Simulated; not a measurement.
# GeRh2: a trial structure relaxed, part 4 of 4

Aim: relax GeRh2 from this start, structure reported for this formula (Pnma, No. 62), and see where it ends.

DFT PBE, scalar-relativistic, plane waves, PAW.

## (5) Changed: symmetry.detect false, ecutrho_ratio 8

Contents of input.yaml:

```yaml
crystal:
  lattice:
    - [5.5171169468, 0.0, 0.0]
    - [0.0, 4.0499406906, 0.0]
    - [0.0, 0.0, 7.6523732295]
  atoms:
    - { symbol: Ge, position: [0.2870998534, 0.75, 0.604235137] }
    - { symbol: Ge, position: [0.7129001466, 0.25, 0.395764863] }
    - { symbol: Ge, position: [0.2129001466, 0.25, 0.104235137] }
    - { symbol: Ge, position: [0.7870998534, 0.75, 0.895764863] }
    - { symbol: Rh, position: [0.9703791664, 0.75, 0.2049435862] }
    - { symbol: Rh, position: [0.0296208336, 0.25, 0.7950564138] }
    - { symbol: Rh, position: [0.5296208336, 0.25, 0.7049435862] }
    - { symbol: Rh, position: [0.4703791664, 0.75, 0.2950564138] }
    - { symbol: Rh, position: [0.8373982938, 0.75, 0.5696350653] }
    - { symbol: Rh, position: [0.1626017062, 0.25, 0.4303649347] }
    - { symbol: Rh, position: [0.6626017062, 0.25, 0.0696350653] }
    - { symbol: Rh, position: [0.3373982938, 0.75, 0.9303649347] }
  symmetry: { detect: false }
basis:
  ecutwfc: 420
  ecutrho_ratio: 8
kpoints:
  mp_grid: { grid: [8, 10, 6] }
hamiltonian:
  xc: pbe
scf:
  occupations: { method: gaussian, width: 0.1 }
output:
  forces: true
  eigenvalues: true
  stress: true
```

Run with:

```bash
> dft run input.yaml --threads 4 --pin off --max-ram 10240MiB --backend cpu --events-out ev --progress --plain --runs-dir out
```

The log of the run, cut to the lines that bear on the results:

```text
Warning: RAYON_NUM_THREADS=4 ignored (pool sized by the plan → 4); use --threads N
[...]
Pseudopotentials: kind: paw
Pseudopotential: Ge, paw, valence charge 14, recommended cutoff 420 eV (normal), Ge.paw
Pseudopotential: Rh, paw, valence charge 17, recommended cutoff 420 eV (normal), Rh.paw
Functional definition: PBE
[...]
Crystal: 12 atoms, lattice volume = 170.985 Å³
[...]
  atom   5  Rh     0.00026124     0.00000000     0.00112872
  atom   6  Rh    -0.00026119    -0.00000001    -0.00112870
  atom   7  Rh    -0.00026121     0.00000001     0.00112865
  atom   8  Rh     0.00026125    -0.00000002    -0.00112873
[...]
--- Stress (GPa, compression-positive) ---
        0.012212      -0.000000      -0.000000
       -0.000000       0.023149       0.000000
       -0.000000       0.000000       0.017230
  P = ⅓ Tr σ = 0.0175 GPa (0.175 kbar)
--- Band table (eV; the first three rows and the last of 244) ---
[...]
```

It took 2.3 min on 4 threads of Intel Xeon Platinum 8488C (Sapphire Rapids), shared host; peak memory 3.2 GiB.

| run | ending | energy change | pressure (GPa) | gap (eV) | force (eV/Å) | cycles | time |
| --- | --- | --- | --- | --- | --- | --- | --- |
| step 4 | converged | 0 | 0.0 | 0.00 | 0.00 | - | 5 min |
| variant | converged | 0.0 meV/atom | 0.0 | 0.00 | 0.00 | 7 | 2.3 min |

Changing the use of symmetry and numerical grids hardly moves the energy: 0.0 meV/atom.

## (6) Results

The summary covers parts 1 to 4. Changes of volume or cell count from the first structure of part 1.

Formation energies count from the elements, computed with the same settings in runs not shown here.

| quantity | value |
| --- | --- |
| cell | a = 5.517 Å, b = 4.050 Å, c = 7.652 Å, α = 90.00°, β = 90.00°, γ = 90.00° |
| space group | Pnma (No. 62) |
| volume | 14.25 Å³/atom |
| gap on the mesh | none (metal) |
| formation energy from the elements | -0.453 eV/atom |

What this shows: The space group stayed Pnma, and from the first guess the volume went from 13.73 to 14.25 Å³/atom. With -0.45 eV/atom it lies under the elements, which doesn't yet make it stable against other compounds of them.
